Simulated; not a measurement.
# CH7NSiTe: a spread of methods and bases

How do the results and run time of CH7NSiTe respond when the settings are drawn wide?

Computed with an electronic-structure code, Gaussian basis. Level: the settings change from run to run.

## 1. The relaxed structure

An earlier PBE0-D4 in a triple-zeta def2 set relaxation fixed the geometry. Te takes a core potential in def2 sets; no spin-orbit term is included.

SMILES `C[Te][SiH2]N`, 11 atoms, charge 0, spin multiplicity 1.

Atoms are counted from 1 here; the program's logs count them from 0.

Bond lengths: C1–Te2 2.150 Å, C1–H5 1.087 Å, C1–H6 1.088 Å, C1–H7 1.088 Å, Te2–Si3 2.481 Å, Si3–N4 1.715 Å, Si3–H8 1.486 Å, Si3–H9 1.491 Å, N4–H10 1.007 Å, N4–H11 1.007 Å. Angles: Te2–C1–H5 109.7°, Te2–C1–H6 107.3°, Te2–C1–H7 108.4°, H5–C1–H6 110.3°, H5–C1–H7 110.9°, H6–C1–H7 110.2°, C1–Te2–Si3 93.7°, Te2–Si3–N4 109.5°, Te2–Si3–H8 113.0°, Te2–Si3–H9 103.8°, N4–Si3–H8 105.2°, N4–Si3–H9 116.8°, H8–Si3–H9 108.8°, Si3–N4–H10 120.6°, Si3–N4–H11 121.2°, H10–N4–H11 112.3°.

## 2. B97/x2c-TZVPPall

Options: high accuracy.

in.yaml

```yaml
crystal:
  periodic: [false, false, false]
  atoms:
    - {symbol: C, position_ang: [-1.467696, 1.340188, -0.520169]}
    - {symbol: Te, position_ang: [-0.661025, 1.107691, 1.459504]}
    - {symbol: Si, position_ang: [0.538959, -0.990208, 0.899842]}
    - {symbol: N, position_ang: [1.554942, -0.724859, -0.455831]}
    - {symbol: H, position_ang: [-2.326012, 0.684969, -0.645756]}
    - {symbol: H, position_ang: [-1.768905, 2.380417, -0.626602]}
    - {symbol: H, position_ang: [-0.687571, 1.099831, -1.239126]}
    - {symbol: H, position_ang: [-0.374758, -2.089889, 0.494003]}
    - {symbol: H, position_ang: [1.208133, -1.368990, 2.177562]}
    - {symbol: H, position_ang: [1.779958, -1.480149, -1.082505]}
    - {symbol: H, position_ang: [2.269574, -0.016103, -0.440422]}
basis:
  gaussian: {orbitals: x2c-TZVPPall}
hamiltonian: {xc: {name: B97}}
accuracy: high
output: {forces: true}
```

On the command line:

```sh
$ dft run in.yaml --threads 4 --pin off --events-out ev --progress --plain --max-ram 10444MiB
```

What it wrote:

```text
Functional definition: B97
  name "B97"
  cite "Becke, J. Chem. Phys. 107, 8554 (1997) doi:10.1063/1.475007"
  parameter cx = 0.1943
  parameter cx0 = 0.8094
  parameter cx1 = 0.5073
  parameter cx2 = 0.7481
  parameter css0 = 0.1737
  parameter css1 = 2.3487
  parameter css2 = -2.4868
  parameter cos0 = 0.9454
  parameter cos1 = 0.7471
  parameter cos2 = -4.5961
  exchange = spin_sum(e_x_unif_s*poly(b97_u_x, cx0, cx1, cx2)) + cx*exact_x
  correlation = spin_sum(e_c_pw_same_spin*poly(b97_u_same, css0, css1, css2))
      + integral(e_c_pw_opposite_spin*poly(b97_u_opposite, cos0, cos1, cos2))
4692 factors; integrals over basis functions are off by at most 2.4e-8 eV
mean field evaluation 1: about -195393.2291 eV, gradient 7.7e1 eV
mean field evaluation 2: about -195369.5418 eV, gradient 1.2e2 eV
mean field evaluation 4: about -195405.2990 eV, gradient 6.5e0 eV
mean field evaluation 8: about -195405.4680 eV, gradient 8.1e-1 eV
mean field evaluation 16: about -195405.4695 eV, gradient 3.8e-4 eV
mean field -195405.46946548 eV, -7181.0185522722 hartree, gradient 9.8e-8 eV, S^2 0.000000; 0 other end points of the search recorded, 0 dependent functions left out
the calculation of the forces begins
reference -195405.46946800 eV, -7181.0185523647 hartree; 43, 43 occupied and 219, 219 virtual orbitals, 4692 factors
Total energy: -195405.46946800 eV, -7181.0185523647 hartree
Relativity: scalar
Atom 0 at    -1.467696     1.340188    -0.520169 Å, force    -0.100172     0.048755    -0.226950 eV/Å
Atom 1 at    -0.661025     1.107691     1.459504 Å, force     0.005499     0.132367     0.314595 eV/Å
Atom 2 at     0.538959    -0.990208     0.899842 Å, force    -0.020063    -0.191508     0.142643 eV/Å
Atom 3 at     1.554942    -0.724859    -0.455831 Å, force     0.047881     0.003478    -0.094594 eV/Å
Atom 4 at    -2.326012     0.684969    -0.645756 Å, force    -0.016425     0.001431    -0.017569 eV/Å
Atom 5 at    -1.768905     2.380417    -0.626602 Å, force    -0.011355     0.008602    -0.016814 eV/Å
Atom 6 at    -0.687571     1.099831    -1.239126 Å, force    -0.019536     0.012911    -0.019958 eV/Å
Atom 7 at    -0.374758    -2.089889     0.494003 Å, force     0.027416     0.005782     0.008130 eV/Å
Atom 8 at     1.208133    -1.368990     2.177562 Å, force    -0.011776    -0.010286    -0.022299 eV/Å
Atom 9 at     1.779958    -1.480149    -1.082505 Å, force     0.041849    -0.037295    -0.047021 eV/Å
Atom 10 at     2.269574    -0.016103    -0.440422 Å, force     0.056681     0.025761    -0.020163 eV/Å
Dipole moment:     0.203426    -0.069385    -0.371530 e Å
```

Wall time 51 s (4 threads of Arm Neoverse V2, shared host); peak memory 2.4 GiB.

Largest force 0.341 eV/Å, dipole 2.06 D.

## 3. wB97X-V/x2c-TZVPPall

Set apart from the defaults: multiplicity 3, atoms shaken by 0.15 Å.

in.yaml

```yaml
crystal:
  periodic: [false, false, false]
  atoms:
    - {symbol: C, position_ang: [-1.554493, 1.256482, -0.376234]}
    - {symbol: Te, position_ang: [-0.655140, 1.176940, 1.308759]}
    - {symbol: Si, position_ang: [0.297668, -1.111549, 0.926787]}
    - {symbol: N, position_ang: [1.569950, -0.658312, -0.311387]}
    - {symbol: H, position_ang: [-2.307290, 0.728712, -0.574375]}
    - {symbol: H, position_ang: [-1.650254, 2.339453, -0.744828]}
    - {symbol: H, position_ang: [-0.690996, 1.240067, -1.241546]}
    - {symbol: H, position_ang: [-0.419036, -2.182223, 0.461934]}
    - {symbol: H, position_ang: [1.303566, -1.089257, 2.114605]}
    - {symbol: H, position_ang: [1.354881, -1.484366, -1.058048]}
    - {symbol: H, position_ang: [2.136490, 0.067150, -0.486922]}
basis:
  gaussian: {orbitals: x2c-TZVPPall}
magnetization: {spin_polarized: true, initial_magnetization: 2}
hamiltonian: {xc: {name: wB97X-V}}
output: {forces: true}
```

Launched as before.

What it wrote:

```text
Functional definition: wB97X-V
  name "wB97X-V"
  cite "Mardirossian & Head-Gordon, Phys. Chem. Chem. Phys. 16, 9904 (2014) doi:10.1039/C3CP54374A"
  cite "Becke, J. Chem. Phys. 107, 8554 (1997) doi:10.1063/1.475007"
  cite "Vydrov & Van Voorhis, J. Chem. Phys. 133, 244103 (2010) doi:10.1063/1.3521275"
  parameter omega = 0.3/bohr
  parameter cx = 0.167
  parameter cx1 = 0.603
  parameter cx2 = 1.194
  parameter css0 = 0.556
  parameter css1 = -0.257
  parameter cos0 = 1.219
  parameter cos1 = -1.850
  parameter b = 6.0
  parameter c = 0.01
  exchange = spin_sum(e_x_unif_sr(omega)*poly(b97_u_x, 1 - cx, cx1, cx2)) + cx*exact_x_sr(omega) + exact_x_lr(omega)
  correlation = spin_sum(e_c_pw_same_spin*poly(b97_u_same, css0, css1))
      + integral(e_c_pw_opposite_spin*poly(b97_u_opposite, cos0, cos1)) + vv10(b, c)
1633 factors; their error is unknown
341 factors; integrals over basis functions are off by at most 1.1e-5 eV
mean field evaluation 1: about -195384.1702 eV, gradient 4.4e1 eV
mean field evaluation 2: about -195375.4021 eV, gradient 5.9e1 eV
mean field evaluation 4: about -195392.5242 eV, gradient 4.0e0 eV
mean field evaluation 8: about -195392.8532 eV, gradient 9.7e-1 eV
mean field evaluation 16: about -195393.6919 eV, gradient 7.2e-3 eV
mean field evaluation 32: about -195393.5452 eV, gradient 2.3e0 eV
mean field -195393.69186292 eV, -7180.5857333609 hartree, gradient 1.6e-5 eV, S^2 2.010498; 6 other end points of the search recorded, 0 dependent functions left out
the calculation of the forces begins
reference -195393.69186166 eV, -7180.5857333148 hartree; 44, 42 occupied and 218, 220 virtual orbitals, 1633 factors
Total energy: -195393.69186166 eV, -7180.5857333148 hartree
Relativity: scalar
Atom 0 at    -1.554493     1.256482    -0.376234 Å, force     6.587744     6.956782    -5.912669 eV/Å
Atom 1 at    -0.655140     1.176940     1.308759 Å, force     1.805282     3.181626     5.172798 eV/Å
Atom 2 at     0.297668    -1.111549     0.926787 Å, force     3.816496     1.747311     0.475176 eV/Å
Atom 3 at     1.569950    -0.658312    -0.311387 Å, force    -5.468294    -7.271685    -0.573320 eV/Å
Atom 4 at    -2.307290     0.728712    -0.574375 Å, force    -6.081139    -4.634003    -1.820971 eV/Å
Atom 5 at    -1.650254     2.339453    -0.744828 Å, force    -1.107709    -1.100559     1.439595 eV/Å
Atom 6 at    -0.690996     1.240067    -1.241546 Å, force    -1.682529    -1.466048     1.864563 eV/Å
Atom 7 at    -0.419036    -2.182223     0.461934 Å, force    -0.471959    -3.067267    -1.159229 eV/Å
Atom 8 at     1.303566    -1.089257     2.114605 Å, force    -1.229411    -0.614165    -0.138489 eV/Å
Atom 9 at     1.354881    -1.484366    -1.058048 Å, force     1.524809     3.443784     1.668184 eV/Å
Atom 10 at     2.136490     0.067150    -0.486922 Å, force     2.306711     2.824224    -1.015638 eV/Å
Dipole moment:    -0.276308     0.233006    -0.369167 e Å
```

Wall time 47 s (4 threads of Arm Neoverse V2, shared host); peak memory 1.7 GiB.

Largest force 11.259 eV/Å, dipole 2.48 D, ⟨S²⟩ 2.010.

## 4. PBE0-DH/def2-TZVPP

Set apart from the defaults: atoms shaken by 0.03 Å, the search for lower states set to off.

in.yaml

```yaml
crystal:
  periodic: [false, false, false]
  atoms:
    - {symbol: C, position_ang: [-1.430273, 1.369039, -0.519284]}
    - {symbol: Te, position_ang: [-0.673852, 1.132748, 1.486653]}
    - {symbol: Si, position_ang: [0.543349, -1.006378, 0.915650]}
    - {symbol: N, position_ang: [1.575928, -0.741352, -0.452012]}
    - {symbol: H, position_ang: [-2.355206, 0.676894, -0.645316]}
    - {symbol: H, position_ang: [-1.739191, 2.353715, -0.638309]}
    - {symbol: H, position_ang: [-0.680550, 1.116656, -1.295317]}
    - {symbol: H, position_ang: [-0.429852, -2.092909, 0.477718]}
    - {symbol: H, position_ang: [1.203552, -1.371251, 2.196098]}
    - {symbol: H, position_ang: [1.780446, -1.499296, -1.089568]}
    - {symbol: H, position_ang: [2.246686, -0.032038, -0.459397]}
basis:
  gaussian: {orbitals: def2-TZVPP}
hamiltonian: {xc: {name: PBE0-DH}}
scf: {lower_state_search: off}
output: {forces: true}
```

Same command.

What it wrote:

```text
Functional definition: PBE0-DH
  name "PBE0-DH"
  cite "Brémond & Adamo, J. Chem. Phys. 135, 024106 (2011) doi:10.1063/1.3604569"
  cite "Perdew, Burke & Ernzerhof, Phys. Rev. Lett. 77, 3865 (1996) doi:10.1103/PhysRevLett.77.3865"
  parameter a = 1/2
  parameter c = 1/8
  exchange = (1 - a)*pbe_x + a*exact_x
  correlation = (1 - c)*pbe_c + c*(mp2_os + mp2_ss)
these checks for a lower state are left out or cut short: starts, cluster_reference, orbital_swaps, neighbouring_geometries, increment
1628 factors; integrals over basis functions are off by at most 9.7e-4 eV
mean field evaluation 1: about -17795.9230 eV, gradient 5.8e1 eV
mean field evaluation 2: about -17796.0515 eV, gradient 5.7e1 eV
mean field evaluation 4: about -17802.5777 eV, gradient 6.1e0 eV
mean field evaluation 8: about -17802.6478 eV, gradient 2.8e-1 eV
mean field evaluation 16: about -17802.6480 eV, gradient 3.2e-4 eV
mean field -17802.64803060 eV, -654.2352480562 hartree, gradient 3.7e-6 eV, S^2 0.000000; 0 other end points of the search recorded, 0 dependent functions left out
11 core orbitals not correlated: weight in the atoms' cores, before any rotation towards them, 1.000 or more for the frozen orbitals, at most 0.000 for the correlated occupied ones
reference -17802.64805276 eV, -654.2352488707 hartree; 18, 18 occupied and 223, 223 virtual orbitals, 1628 factors
second order -32.32660450 eV of doubles, -0.00000000 eV of singles
the calculation of the forces begins
Total energy: -17806.68887832 eV, -654.3837464712 hartree
Atom 0 at    -1.430273     1.369039    -0.519284 Å, force    -0.894780    -3.125312    -0.456445 eV/Å
Atom 1 at    -0.673852     1.132748     1.486653 Å, force     0.282983    -0.427459    -0.570813 eV/Å
Atom 2 at     0.543349    -1.006378     0.915650 Å, force    -0.326129     0.159165    -0.627744 eV/Å
Atom 3 at     1.575928    -0.741352    -0.452012 Å, force    -1.334380    -1.384957     0.381766 eV/Å
Atom 4 at    -2.355206     0.676894    -0.645316 Å, force     1.754047     1.257194     0.212417 eV/Å
Atom 5 at    -1.739191     2.353715    -0.638309 Å, force    -0.493937     1.746809    -0.112026 eV/Å
Atom 6 at    -0.680550     1.116656    -1.295317 Å, force    -0.381179     0.101047     0.757310 eV/Å
Atom 7 at    -0.429852    -2.092909     0.477718 Å, force     0.526413     0.473206     0.260918 eV/Å
Atom 8 at     1.203552    -1.371251     2.196098 Å, force    -0.027475    -0.068157    -0.089815 eV/Å
Atom 9 at     1.780446    -1.499296    -1.089568 Å, force    -0.050899     0.353000     0.271962 eV/Å
Atom 10 at     2.246686    -0.032038    -0.459397 Å, force     0.945337     0.915465    -0.027529 eV/Å
Dipole moment:     0.215158    -0.113759    -0.374043 e Å
Checks for a lower state left out: starts, cluster_reference, orbital_swaps, neighbouring_geometries, increment
```

Wall time 17 s (4 threads of Arm Neoverse V2, shared host); peak memory 0.86 GiB.

Largest force 3.283 eV/Å, dipole 2.14 D.

## 5. PBE/ANO-RCC-VTZP

in.yaml

```yaml
crystal:
  periodic: [false, false, false]
  atoms:
    - {symbol: C, position_ang: [-1.467696, 1.340188, -0.520169]}
    - {symbol: Te, position_ang: [-0.661025, 1.107691, 1.459504]}
    - {symbol: Si, position_ang: [0.538959, -0.990208, 0.899842]}
    - {symbol: N, position_ang: [1.554942, -0.724859, -0.455831]}
    - {symbol: H, position_ang: [-2.326012, 0.684969, -0.645756]}
    - {symbol: H, position_ang: [-1.768905, 2.380417, -0.626602]}
    - {symbol: H, position_ang: [-0.687571, 1.099831, -1.239126]}
    - {symbol: H, position_ang: [-0.374758, -2.089889, 0.494003]}
    - {symbol: H, position_ang: [1.208133, -1.368990, 2.177562]}
    - {symbol: H, position_ang: [1.779958, -1.480149, -1.082505]}
    - {symbol: H, position_ang: [2.269574, -0.016103, -0.440422]}
basis:
  gaussian: {orbitals: ANO-RCC-VTZP}
hamiltonian: {xc: {name: PBE}}
output: {forces: true}
```

Launched as before.

What it wrote:

```text
Functional definition: PBE
  name "PBE"
  cite "Perdew, Burke & Ernzerhof, Phys. Rev. Lett. 77, 3865 (1996) doi:10.1103/PhysRevLett.77.3865"
  parent pbe
  parameter kappa = 0.804
  parameter beta = 0.06672455060314922
  exchange = pbe_x(kappa = kappa, mu = beta*pi^2/3)
  correlation = pbe_c(beta = beta)
1811 factors; their error is unknown
mean field evaluation 1: about -195369.3095 eV, gradient 9.4e1 eV
mean field evaluation 2: about -195283.3629 eV, gradient 1.8e2 eV
mean field evaluation 4: about -195386.9084 eV, gradient 2.1e1 eV
mean field evaluation 8: about -195387.9343 eV, gradient 1.9e-1 eV
mean field evaluation 16: about -195387.8984 eV, gradient 4.0e-3 eV
mean field -195387.89835020 eV, -7180.3728256955 hartree, gradient 2.1e-5 eV, S^2 0.000000; 0 other end points of the search recorded, 0 dependent functions left out
the calculation of the forces begins
reference -195387.89842191 eV, -7180.3728283308 hartree; 43, 43 occupied and 217, 217 virtual orbitals, 1811 factors
Total energy: -195387.89842191 eV, -7180.3728283308 hartree
Relativity: scalar
Atom 0 at    -1.467696     1.340188    -0.520169 Å, force    -0.064502     0.018732    -0.116884 eV/Å
Atom 1 at    -0.661025     1.107691     1.459504 Å, force     0.008220     0.166472     0.351921 eV/Å
Atom 2 at     0.538959    -0.990208     0.899842 Å, force    -0.166527    -0.090124     0.273494 eV/Å
Atom 3 at     1.554942    -0.724859    -0.455831 Å, force    -0.026650     0.073551    -0.189709 eV/Å
Atom 4 at    -2.326012     0.684969    -0.645756 Å, force    -0.164080    -0.117113    -0.025895 eV/Å
Atom 5 at    -1.768905     2.380417    -0.626602 Å, force    -0.054041     0.188682    -0.020687 eV/Å
Atom 6 at    -0.687571     1.099831    -1.239126 Å, force     0.135487    -0.036204    -0.135293 eV/Å
Atom 7 at    -0.374758    -2.089889     0.494003 Å, force    -0.083945    -0.135968    -0.058407 eV/Å
Atom 8 at     1.208133    -1.368990     2.177562 Å, force     0.065679    -0.044223     0.161488 eV/Å
Atom 9 at     1.779958    -1.480149    -1.082505 Å, force     0.091351    -0.256720    -0.234805 eV/Å
Atom 10 at     2.269574    -0.016103    -0.440422 Å, force     0.259007     0.232916    -0.005224 eV/Å
Dipole moment:     0.185663    -0.064878    -0.377687 e Å
```

It took 9 s on 4 threads of Arm Neoverse V2, shared host; peak memory 0.62 GiB.

Largest force 0.389 eV/Å, dipole 2.05 D.

## 6. PBE/def2-TZVPP

Set apart from the defaults: charge -1, multiplicity 2, high accuracy.

in.yaml: that of step 5 with these lines changed.

```diff
@@ -15,4 +15,7 @@
 basis:
-  gaussian: {orbitals: ANO-RCC-VTZP}
+  gaussian: {orbitals: def2-TZVPP}
+total_charge: -1
+magnetization: {spin_polarized: true, initial_magnetization: 1}
 hamiltonian: {xc: {name: PBE}}
+accuracy: high
 output: {forces: true}
```

The command is unchanged.

What it wrote:

```text
Functional definition: PBE
  name "PBE"
  cite "Perdew, Burke & Ernzerhof, Phys. Rev. Lett. 77, 3865 (1996) doi:10.1103/PhysRevLett.77.3865"
  parent pbe
  parameter kappa = 0.804
  parameter beta = 0.06672455060314922
  exchange = pbe_x(kappa = kappa, mu = beta*pi^2/3)
  correlation = pbe_c(beta = beta)
4642 factors; integrals over basis functions are off by at most 5.2e-8 eV
mean field evaluation 1: about -17795.1211 eV, gradient 5.0e1 eV
mean field evaluation 2: about -17761.7556 eV, gradient 8.9e1 eV
mean field evaluation 4: about -17805.0372 eV, gradient 1.2e1 eV
mean field evaluation 8: about -17806.0027 eV, gradient 7.6e-1 eV
mean field evaluation 16: about -17805.9979 eV, gradient 2.6e-3 eV
mean field evaluation 32: about -17805.9979 eV, gradient 4.1e-8 eV
mean field -17805.99794837 eV, -654.3583552638 hartree, gradient 4.1e-8 eV, S^2 0.751430; 7 other end points of the search recorded, 0 dependent functions left out
the calculation of the forces begins
reference -17805.99795262 eV, -654.3583554197 hartree; 30, 29 occupied and 222, 223 virtual orbitals, 4642 factors
Total energy: -17805.99795262 eV, -654.3583554197 hartree
Atom 0 at    -1.467696     1.340188    -0.520169 Å, force    -0.213820    -0.032763    -1.289353 eV/Å
Atom 1 at    -0.661025     1.107691     1.459504 Å, force     0.200061     0.312578     2.474447 eV/Å
Atom 2 at     0.538959    -0.990208     0.899842 Å, force    -0.704739     0.807165     0.292202 eV/Å
Atom 3 at     1.554942    -0.724859    -0.455831 Å, force     0.173890    -0.179642    -0.455225 eV/Å
Atom 4 at    -2.326012     0.684969    -0.645756 Å, force    -0.336765    -0.228197    -0.111157 eV/Å
Atom 5 at    -1.768905     2.380417    -0.626602 Å, force    -0.148036     0.417784    -0.013830 eV/Å
Atom 6 at    -0.687571     1.099831    -1.239126 Å, force     0.263506    -0.118915    -0.489463 eV/Å
Atom 7 at    -0.374758    -2.089889     0.494003 Å, force    -0.103533    -0.557931    -0.006873 eV/Å
Atom 8 at     1.208133    -1.368990     2.177562 Å, force     0.193371    -0.205263     0.189321 eV/Å
Atom 9 at     1.779958    -1.480149    -1.082505 Å, force     0.371229    -0.544511    -0.590926 eV/Å
Atom 10 at     2.269574    -0.016103    -0.440422 Å, force     0.304836     0.329696     0.000856 eV/Å
Dipole moment:     0.251779    -0.057018    -0.140280 e Å
```

Wall time 30 s (4 threads of Arm Neoverse V2, shared host); peak memory 1.9 GiB.

Largest force 2.502 eV/Å, ⟨S²⟩ 0.751.

## 7. BHLYP/def2-mTZVP

Set apart from the defaults: coordinates scaled by 1.25, high accuracy.

in.yaml

```yaml
crystal:
  periodic: [false, false, false]
  atoms:
    - {symbol: C, position_ang: [-1.834620, 1.675235, -0.650211]}
    - {symbol: Te, position_ang: [-0.826281, 1.384614, 1.824380]}
    - {symbol: Si, position_ang: [0.673699, -1.237760, 1.124803]}
    - {symbol: N, position_ang: [1.943678, -0.906074, -0.569789]}
    - {symbol: H, position_ang: [-2.907515, 0.856211, -0.807195]}
    - {symbol: H, position_ang: [-2.211131, 2.975521, -0.783252]}
    - {symbol: H, position_ang: [-0.859464, 1.374789, -1.548908]}
    - {symbol: H, position_ang: [-0.468447, -2.612361, 0.617503]}
    - {symbol: H, position_ang: [1.510167, -1.711237, 2.721953]}
    - {symbol: H, position_ang: [2.224948, -1.850186, -1.353131]}
    - {symbol: H, position_ang: [2.836968, -0.020128, -0.550528]}
basis:
  gaussian: {orbitals: def2-mTZVP}
hamiltonian: {xc: {name: BHLYP}}
accuracy: high
output: {forces: true}
```

The command is unchanged.

What it wrote:

```text
Functional definition: BHLYP
  name "BHLYP"
  cite "Becke, J. Chem. Phys. 98, 1372 (1993) doi:10.1063/1.464304"
  cite "Becke, Phys. Rev. A 38, 3098 (1988) doi:10.1103/PhysRevA.38.3098"
  cite "Lee, Yang & Parr, Phys. Rev. B 37, 785 (1988) doi:10.1103/PhysRevB.37.785"
  parameter a = 0.5
  exchange = (1 - a)*b88_x + a*exact_x
  correlation = lyp_c
2536 factors; integrals over basis functions are off by at most 1.3e-8 eV
mean field evaluation 1: about -17794.5190 eV, gradient 5.2e1 eV
mean field evaluation 2: about -17769.9363 eV, gradient 1.0e2 eV
mean field evaluation 4: about -17800.4797 eV, gradient 7.6e0 eV
mean field evaluation 8: about -17800.7232 eV, gradient 4.5e-1 eV
mean field evaluation 16: about -17800.7246 eV, gradient 4.4e-4 eV
mean field -17800.72455660 eV, -654.1645616905 hartree, gradient 4.0e-8 eV, S^2 0.000000; 0 other end points of the search recorded, 0 dependent functions left out
the calculation of the forces begins
reference -17800.72459343 eV, -654.1645630442 hartree; 29, 29 occupied and 88, 88 virtual orbitals, 2536 factors
Total energy: -17800.72459343 eV, -654.1645630442 hartree
Atom 0 at    -1.834620     1.675235    -0.650211 Å, force    -0.749581     0.356976    -2.077556 eV/Å
Atom 1 at    -0.826281     1.384614     1.824380 Å, force     0.088713    -1.679757    -3.184199 eV/Å
Atom 2 at     0.673699    -1.237760     1.124803 Å, force     1.168387    -0.712740    -1.094789 eV/Å
Atom 3 at     1.943678    -0.906074    -0.569789 Å, force     1.754112    -0.431065    -0.327336 eV/Å
Atom 4 at    -2.907515     0.856211    -0.807195 Å, force     3.915806     2.929397     0.702758 eV/Å
Atom 5 at    -2.211131     2.975521    -0.783252 Å, force     1.386973    -4.665651     0.598745 eV/Å
Atom 6 at    -0.859464     1.374789    -1.548908 Å, force    -3.463353     1.052002     3.386886 eV/Å
Atom 7 at    -0.468447    -2.612361     0.617503 Å, force     2.105256     2.520739     0.856318 eV/Å
Atom 8 at     1.510167    -1.711237     2.721953 Å, force    -1.388233     0.803563    -2.840229 eV/Å
Atom 9 at     2.224948    -1.850186    -1.353131 Å, force    -0.992358     4.103864     3.820619 eV/Å
Atom 10 at     2.836968    -0.020128    -0.550528 Å, force    -3.825722    -4.277328     0.158782 eV/Å
Dipole moment:     0.065726    -0.063607    -0.164226 e Å
```

It took 6 s on 4 threads of Arm Neoverse V2, shared host; peak memory 0.51 GiB.

Largest force 5.741 eV/Å, dipole 0.90 D.

(Part 1 of 2 ends here.)
